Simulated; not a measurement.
# GaH6NO3: a spread of methods and bases

Aim: run GaH6NO3 under a spread of inputs, and see what each costs and gives.

The runs use an electronic-structure code, Gaussian basis; the settings change from run to run.

### 1 The molecule

An earlier PBE0-D4 in a triple-zeta def2 set relaxation fixed the geometry.

SMILES `[NH3+][Ga-]([OH])([OH])[OH]`, 11 atoms, charge 0, spin multiplicity 1.

Atoms are counted from 1 here; the program's logs count them from 0.

Bond lengths: N1–Ga2 2.084 Å, N1–H6 1.014 Å, N1–H7 1.014 Å, N1–H8 1.014 Å, Ga2–O3 1.810 Å, Ga2–O4 1.810 Å, Ga2–O5 1.810 Å, O3–H9 0.958 Å, O4–H10 0.958 Å, O5–H11 0.958 Å. Angles: Ga2–N1–H6 109.6°, Ga2–N1–H7 109.6°, Ga2–N1–H8 109.7°, H6–N1–H7 109.3°, H6–N1–H8 109.3°, H7–N1–H8 109.3°, N1–Ga2–O3 98.8°, N1–Ga2–O4 98.9°, N1–Ga2–O5 98.8°, O3–Ga2–O4 117.7°, O3–Ga2–O5 117.7°, O4–Ga2–O5 117.7°, Ga2–O3–H9 112.6°, Ga2–O4–H10 112.6°, Ga2–O5–H11 112.6°.

Coordinates:

| atom | x (Å) | y (Å) | z (Å) |
| --- | --- | --- | --- |
| N1 | -1.24882 | 0.55876 | 0.65977 |
| Ga2 | 0.46605 | -0.21189 | -0.23979 |
| O3 | 1.64999 | 0.12067 | 1.08847 |
| O4 | 0.51957 | 0.85591 | -1.70039 |
| O5 | -0.08563 | -1.92084 | -0.46728 |
| H6 | -1.01561 | 0.93449 | 1.57221 |
| H7 | -1.93709 | -0.17818 | 0.76641 |
| H8 | -1.63483 | 1.29700 | 0.08173 |
| H9 | 2.08200 | -0.67414 | 1.40498 |
| H10 | 1.33414 | 1.35740 | -1.76053 |
| H11 | -0.06448 | -2.19627 | -1.38499 |

### 2 B2PLYP/def2-TZVPD

Set apart from the defaults: unrestricted orbitals, finite nuclei.

The input, in.yaml:

```yaml
crystal:
  periodic: [false, false, false]
  atoms:
    - {symbol: N, position_ang: [-1.248824, 0.558758, 0.659772]}
    - {symbol: Ga, position_ang: [0.466053, -0.211888, -0.239793]}
    - {symbol: O, position_ang: [1.649989, 0.120669, 1.088474]}
    - {symbol: O, position_ang: [0.519570, 0.855909, -1.700392]}
    - {symbol: O, position_ang: [-0.085625, -1.920845, -0.467278]}
    - {symbol: H, position_ang: [-1.015612, 0.934486, 1.572215]}
    - {symbol: H, position_ang: [-1.937092, -0.178179, 0.766411]}
    - {symbol: H, position_ang: [-1.634831, 1.296996, 0.081729]}
    - {symbol: H, position_ang: [2.082003, -0.674136, 1.404983]}
    - {symbol: H, position_ang: [1.334144, 1.357398, -1.760527]}
    - {symbol: H, position_ang: [-0.064476, -2.196268, -1.384995]}
basis:
  gaussian: {orbitals: def2-TZVPD, nuclear_model: gaussian}
magnetization: {spin_polarized: true, initial_magnetization: 0}
hamiltonian: {xc: {name: B2PLYP}}
```

Run with:

```bash
$ dft run in.yaml --threads 4 --pin off --events-out ev --progress --plain --max-ram 10444MiB
```

What it wrote:

```text
Functional definition: B2PLYP
  name "B2PLYP"
  cite "Grimme, J. Chem. Phys. 124, 034108 (2006) doi:10.1063/1.2148954"
  cite "Becke, Phys. Rev. A 38, 3098 (1988) doi:10.1103/PhysRevA.38.3098"
  cite "Lee, Yang & Parr, Phys. Rev. B 37, 785 (1988) doi:10.1103/PhysRevB.37.785"
  parameter a = 0.53
  parameter c = 0.27
  exchange = (1 - a)*b88_x + a*exact_x
  correlation = (1 - c)*lyp_c + c*(mp2_os + mp2_ss)
1781 factors; integrals over basis functions are off by at most 1.2e-3 eV
mean field evaluation 1: about -60075.1056 eV, gradient 6.4e1 eV
mean field evaluation 2: about -60075.1769 eV, gradient 6.4e1 eV
mean field evaluation 4: about -60088.2641 eV, gradient 5.6e0 eV
mean field evaluation 8: about -60088.3754 eV, gradient 2.1e-1 eV
mean field evaluation 16: about -60088.3756 eV, gradient 7.9e-5 eV
mean field -60088.37563214 eV, -2208.2070751173 hartree, gradient 6.6e-6 eV, S^2 0.000000; 0 other end points of the search recorded, 0 dependent functions left out
13 core orbitals not correlated: weight in the atoms' cores, before any rotation towards them, 1.000 or more for the frozen orbitals, at most 0.000 for the correlated occupied ones
reference -60088.37582747 eV, -2208.2070822955 hartree; 21, 21 occupied and 231, 231 virtual orbitals, 1781 factors
second order -39.19427695 eV of doubles, -0.00000000 eV of singles
Total energy: -60098.95828224 eV, -2208.5959803354 hartree
```

Wall time 8.5 s (4 threads of Intel Xeon 6975P-C, shared host); peak memory 1.1 GiB.

⟨S²⟩ 0.000.

### 3 wB97X-V/STO-3G

Options: a point charge of 0.50 e beside it, relativity set to scalar.

in.yaml: that of step 2 with these lines changed.

```diff
@@ -15,4 +15,3 @@
 basis:
-  gaussian: {orbitals: def2-TZVPD, nuclear_model: gaussian}
-magnetization: {spin_polarized: true, initial_magnetization: 0}
-hamiltonian: {xc: {name: B2PLYP}}
+  gaussian: {orbitals: STO-3G, point_charges: [{charge: 0.50, position_ang: [5.244, 0.781, 0.806]}]}
+hamiltonian: {xc: {name: wB97X-V}, pseudopotentials: {relativity: scalar}}
```

Launched as before.

What it wrote, shortened:

```text
Functional definition: wB97X-V
  name "wB97X-V"
  cite "Mardirossian & Head-Gordon, Phys. Chem. Chem. Phys. 16, 9904 (2014) doi:10.1039/C3CP54374A"
  cite "Becke, J. Chem. Phys. 107, 8554 (1997) doi:10.1063/1.475007"
  cite "Vydrov & Van Voorhis, J. Chem. Phys. 133, 244103 (2010) doi:10.1063/1.3521275"
[...]
      + integral(e_c_pw_opposite_spin*poly(b97_u_opposite, cos0, cos1)) + vv10(b, c)
558 factors; integrals over basis functions are off by at most 6.8e-5 eV
189 factors; integrals over basis functions are off by at most 1.0e-6 eV
[...]
mean field -59783.96459523 eV, -2197.0201758481 hartree, gradient 1.5e-5 eV, S^2 0.000000; 0 other end points of the search recorded, 0 dependent functions left out
reference -59783.96459398 eV, -2197.0201758021 hartree; 34, 34 occupied and 10, 10 virtual orbitals, 558 factors
Total energy: -59783.96459398 eV, -2197.0201758021 hartree
Relativity: scalar
```

Run time: 1.9 s. Hardware: 4 threads of Intel Xeon 6975P-C, shared host.

### 4 PBEsol/aug-cc-pVDZ

in.yaml: that of step 3 with these lines changed.

```diff
@@ -15,3 +15,4 @@
 basis:
-  gaussian: {orbitals: STO-3G, point_charges: [{charge: 0.50, position_ang: [5.244, 0.781, 0.806]}]}
-hamiltonian: {xc: {name: wB97X-V}, pseudopotentials: {relativity: scalar}}
+  gaussian: {orbitals: aug-cc-pVDZ}
+hamiltonian: {xc: {name: PBEsol}}
+output: {forces: true}
```

Launched as before.

What it wrote, shortened:

```text
Functional definition: PBEsol
  name "PBEsol"
  cite "Perdew et al., Phys. Rev. Lett. 100, 136406 (2008) doi:10.1103/PhysRevLett.100.136406"
  cite "Perdew, Burke & Ernzerhof, Phys. Rev. Lett. 77, 3865 (1996) doi:10.1103/PhysRevLett.77.3865"
  parent pbesol
[...]
1577 factors; their error is unknown
[...]
mean field -60028.92979171 eV, -2206.0224807754 hartree, gradient 2.5e-5 eV, S^2 0.000000; 0 other end points of the search recorded, 0 dependent functions left out
[...]
reference -60028.92985469 eV, -2206.0224830898 hartree; 34, 34 occupied and 148, 148 virtual orbitals, 1577 factors
Total energy: -60028.92985469 eV, -2206.0224830898 hartree
Atom 0 at    -1.248824     0.558758     0.659772 Å, force     0.488818    -0.219657    -0.257056 eV/Å
Atom 1 at     0.466053    -0.211888    -0.239793 Å, force    -0.045124     0.020103     0.023818 eV/Å
Atom 2 at     1.649989     0.120669     1.088474 Å, force    -0.100116     0.783858     0.095131 eV/Å
Atom 3 at     0.519570     0.855909    -1.700392 Å, force    -0.719517    -0.132302    -0.308516 eV/Å
Atom 4 at    -0.085625    -1.920845    -0.467278 Å, force    -0.199725    -0.191263     0.746696 eV/Å
Atom 5 at    -1.015612     0.934486     1.572215 Å, force     0.153425     0.226170     0.548804 eV/Å
Atom 6 at    -1.937092    -0.178179     0.766411 Å, force    -0.407098    -0.453675     0.061678 eV/Å
Atom 7 at    -1.634831     1.296996     0.081729 Å, force    -0.225384     0.442473    -0.358677 eV/Å
Atom 8 at     2.082003    -0.674136     1.404983 Å, force     0.345249    -0.674377     0.245535 eV/Å
Atom 9 at     1.334144     1.357398    -1.760527 Å, force     0.683001     0.403738    -0.027950 eV/Å
Atom 10 at    -0.064476    -2.196268    -1.384995 Å, force     0.026469    -0.205068    -0.769463 eV/Å
Dipole moment:    -0.596849     0.268373     0.313966 e Å
```

It took 1.9 s on 4 threads of Intel Xeon 6975P-C, shared host.

Largest force 0.797 eV/Å, dipole 3.49 D.

### 5 revPBE0/cc-pVTZ

Set apart from the defaults: D3(BJ) with three-body dispersion.

in.yaml: that of step 4 with these lines changed.

```diff
@@ -15,4 +15,4 @@
 basis:
-  gaussian: {orbitals: aug-cc-pVDZ}
-hamiltonian: {xc: {name: PBEsol}}
+  gaussian: {orbitals: cc-pVTZ}
+hamiltonian: {xc: {name: revPBE0}, dispersion: d3bjatm}
 output: {forces: true}
```

Launched as before.

What it wrote, shortened:

```text
Functional definition: revPBE0
  name "revPBE0"
  cite "Zhang & Yang, Phys. Rev. Lett. 80, 890 (1998) doi:10.1103/PhysRevLett.80.890"
  cite "Adamo & Barone, J. Chem. Phys. 110, 6158 (1999) doi:10.1063/1.478522"
  cite "Perdew, Burke & Ernzerhof, Phys. Rev. Lett. 77, 3865 (1996) doi:10.1103/PhysRevLett.77.3865"
[...]
1439 factors; their error is unknown
[...]
mean field -60106.82383626 eV, -2208.8850341139 hartree, gradient 3.4e-5 eV, S^2 0.000000; 0 other end points of the search recorded, 0 dependent functions left out
[...]
reference -60106.82388256 eV, -2208.8850358157 hartree; 34, 34 occupied and 213, 213 virtual orbitals, 1439 factors
Total energy: -60107.21124488 eV, -2208.8992711182 hartree
Atom 0 at    -1.248824     0.558758     0.659772 Å, force    -0.067262     0.029859     0.034481 eV/Å
Atom 1 at     0.466053    -0.211888    -0.239793 Å, force     0.077689    -0.034997    -0.040473 eV/Å
Atom 2 at     1.649989     0.120669     1.088474 Å, force     0.098268    -0.028545     0.111081 eV/Å
Atom 3 at     0.519570     0.855909    -1.700392 Å, force     0.052542     0.107360    -0.094752 eV/Å
Atom 4 at    -0.085625    -1.920845    -0.467278 Å, force    -0.041048    -0.125587    -0.072087 eV/Å
Atom 5 at    -1.015612     0.934486     1.572215 Å, force    -0.034482    -0.011966    -0.040219 eV/Å
Atom 6 at    -1.937092    -0.178179     0.766411 Å, force     0.017542     0.051768     0.005019 eV/Å
Atom 7 at    -1.634831     1.296996     0.081729 Å, force     0.000900    -0.032224     0.044209 eV/Å
Atom 8 at     2.082003    -0.674136     1.404983 Å, force    -0.042005     0.057175    -0.033414 eV/Å
Atom 9 at     1.334144     1.357398    -1.760527 Å, force    -0.064009    -0.046814     0.015842 eV/Å
Atom 10 at    -0.064476    -2.196268    -1.384995 Å, force     0.001866     0.033971     0.070313 eV/Å
Dipole moment:    -0.591532     0.265972     0.311230 e Å
```

Run time: 3.1 s. Hardware: 4 threads of Intel Xeon 6975P-C, shared host; peak memory 0.73 GiB.

Largest force 0.153 eV/Å, dipole 3.46 D.

### 6 r2SCAN/aug-pcseg-2

This run has a point charge of 0.50 e beside it.

in.yaml: that of step 5 with these lines changed.

```diff
@@ -15,4 +15,3 @@
 basis:
-  gaussian: {orbitals: cc-pVTZ}
-hamiltonian: {xc: {name: revPBE0}, dispersion: d3bjatm}
-output: {forces: true}
+  gaussian: {orbitals: aug-pcseg-2, point_charges: [{charge: 0.50, position_ang: [5.676, -0.811, -0.271]}]}
+hamiltonian: {xc: {name: r2SCAN}}
```

The command is unchanged.

What it wrote:

```text
Functional definition: r2SCAN
  name "r2SCAN"
  cite "Furness, Kaplan, Ning, Perdew & Sun, J. Phys. Chem. Lett. 11, 8208 (2020) doi:10.1021/acs.jpclett.0c02405"
  cite "Furness, Kaplan, Ning, Perdew & Sun, J. Phys. Chem. Lett. 11, 9248 (2020) doi:10.1021/acs.jpclett.0c03077"
  parent r2scan
  parameter k0 = 0.174
  parameter k1 = 0.065
  parameter a1 = 4.9479
  exchange = r2scan_x(k0 = k0, k1 = k1, a1 = a1)
  correlation = r2scan_c
1587 factors; their error is unknown
mean field evaluation 1: about -60086.7944 eV, gradient 1.2e2 eV
mean field evaluation 2: about -59951.5402 eV, gradient 2.5e2 eV
mean field evaluation 4: about -60110.1139 eV, gradient 2.4e1 eV
mean field evaluation 8: about -60111.1577 eV, gradient 2.9e-1 eV
mean field evaluation 16: about -60111.1032 eV, gradient 8.5e-4 eV
mean field -60111.10318527 eV, -2209.0422972896 hartree, gradient 4.7e-5 eV, S^2 0.000000; 0 other end points of the search recorded, 0 dependent functions left out
reference -60111.10321174 eV, -2209.0422982623 hartree; 34, 34 occupied and 347, 347 virtual orbitals, 1587 factors
Total energy: -60111.10321174 eV, -2209.0422982623 hartree
```

Wall time 6 s (4 threads of Intel Xeon 6975P-C, shared host); peak memory 0.76 GiB.

[end of part 1 of 2]
